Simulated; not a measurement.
Program: an electronic-structure code.

Input file:

```yaml
crystal:
  lattice:
    - [5.8006, 0.0, 0.0]
    - [0.0, 5.6622, 0.0]
    - [0.0, 0.0, 17.186222]
  atoms:
    - { symbol: W, position: [0.0, 0.0, 0.0581861] }
    - { symbol: C, position: [0.00092618, 0.25437537, 0.1436911] }
    - { symbol: W, position: [0.24915469, -0.00077256, 0.19827542] }
    - { symbol: C, position: [0.22028165, 0.25041103, 0.30022202] }
    - { symbol: W, position: [0.0, 0.5, 0.0581861] }
    - { symbol: C, position: [-0.0099969, 0.7444226, 0.14867255] }
    - { symbol: W, position: [0.24834023, 0.49737595, 0.19825001] }
    - { symbol: C, position: [0.00234311, 0.7296684, 0.24147946] }
    - { symbol: W, position: [0.5, 0.0, 0.0581861] }
    - { symbol: C, position: [0.50883003, 0.24393829, 0.14988307] }
    - { symbol: W, position: [0.7773533, 0.01188275, 0.2089008] }
    - { symbol: C, position: [1.00877407, 0.17872217, 0.28436621] }
    - { symbol: W, position: [0.5, 0.5, 0.0581861] }
    - { symbol: C, position: [0.49763353, 0.75011426, 0.1456626] }
    - { symbol: W, position: [0.73374747, 0.49838053, 0.20325613] }
    - { symbol: C, position: [0.50687863, 0.76910457, 0.23759186] }
    - { symbol: B, position: [0.44324941, 0.31183423, 0.35072569] }
    - { symbol: H, position: [0.41631584, 0.47193487, 0.39621679] }
    - { symbol: H, position: [0.53535189, 0.13345026, 0.37491734] }
    - { symbol: H, position: [0.61414762, 0.3915419, 0.30500653] }
basis:
  ecutwfc: 420.0
kpoints:
  mp_grid: { grid: [4, 4, 1] }
hamiltonian:
  xc: pbe
  pseudopotentials: { kind: paw, paw: { folder: soft_1 } }
scf:
  occupations: { method: gaussian, width: 0.1 }
  lower_state_search: "off"
  max_iter: 56
neb:
  images: 7
  f_tol: 0.05
  initial_path: linear
  max_iterations: 8
  constraints: [{ sites: [0, 4, 8, 12] }]
  final_atoms:
    - { symbol: W, position_ang: [0.0, 0.0, 0.0581861] }
    - { symbol: C, position_ang: [-0.0099969, 0.2444226, 0.14867255] }
    - { symbol: W, position_ang: [0.24834023, -0.00262405, 0.19825001] }
    - { symbol: C, position_ang: [0.00234311, 0.2296684, 0.24147946] }
    - { symbol: W, position_ang: [0.0, 0.5, 0.0581861] }
    - { symbol: C, position_ang: [0.00092618, 0.75437537, 0.1436911] }
    - { symbol: W, position_ang: [0.24915469, 0.49922744, 0.19827542] }
    - { symbol: C, position_ang: [0.00877407, 0.67872217, 0.28436621] }
    - { symbol: W, position_ang: [0.5, 0.0, 0.0581861] }
    - { symbol: C, position_ang: [0.49763353, 0.25011426, 0.1456626] }
    - { symbol: W, position_ang: [0.73374747, -0.00161947, 0.20325613] }
    - { symbol: C, position_ang: [1.00234311, 0.2296684, 0.24147946] }
    - { symbol: W, position_ang: [0.5, 0.5, 0.0581861] }
    - { symbol: C, position_ang: [0.50883003, 0.74393829, 0.14988307] }
    - { symbol: W, position_ang: [0.7773533, 0.51188275, 0.2089008] }
    - { symbol: C, position_ang: [0.50883003, 0.74393829, 0.14988307] }
    - { symbol: B, position_ang: [0.44324941, 0.81183423, 0.35072569] }
    - { symbol: H, position_ang: [0.41631584, 0.97193487, 0.39621679] }
    - { symbol: H, position_ang: [0.53535189, 0.63345026, 0.37491734] }
    - { symbol: H, position_ang: [0.61414762, 0.8915419, 0.30500653] }
  order_check: true
```

Run as:

```bash
$ dft run input.yaml --threads 4 --pin off --max-ram 10240MiB --backend cpu --events-out ev --progress --plain --runs-dir out
```

Task: Does this input run?

Result: The program refused the input.

```
Error: 20 input errors — fix all and re-run
  1. invalid value for `neb.final_atoms`: atom 0 takes position alone, and under basis.gaussian position_ang alone
  2. invalid value for `neb.final_atoms`: atom 1 takes position alone, and under basis.gaussian position_ang alone
  3. invalid value for `neb.final_atoms`: atom 2 takes position alone, and under basis.gaussian position_ang alone
  4. invalid value for `neb.final_atoms`: atom 3 takes position alone, and under basis.gaussian position_ang alone
  5. invalid value for `neb.final_atoms`: atom 4 takes position alone, and under basis.gaussian position_ang alone
  6. invalid value for `neb.final_atoms`: atom 5 takes position alone, and under basis.gaussian position_ang alone
  7. invalid value for `neb.final_atoms`: atom 6 takes position alone, and under basis.gaussian position_ang alone
[...]
 18. invalid value for `neb.final_atoms`: atom 17 takes position alone, and under basis.gaussian position_ang alone
 19. invalid value for `neb.final_atoms`: atom 18 takes position alone, and under basis.gaussian position_ang alone
 20. invalid value for `neb.final_atoms`: atom 19 takes position alone, and under basis.gaussian position_ang alone
```

Timing: the PBE path search behind this (20 atoms in its input) lasted 0.02 s of wall time on 4 threads of Arm Neoverse V2. The host was shared, so the time is rough. The program was a development build.
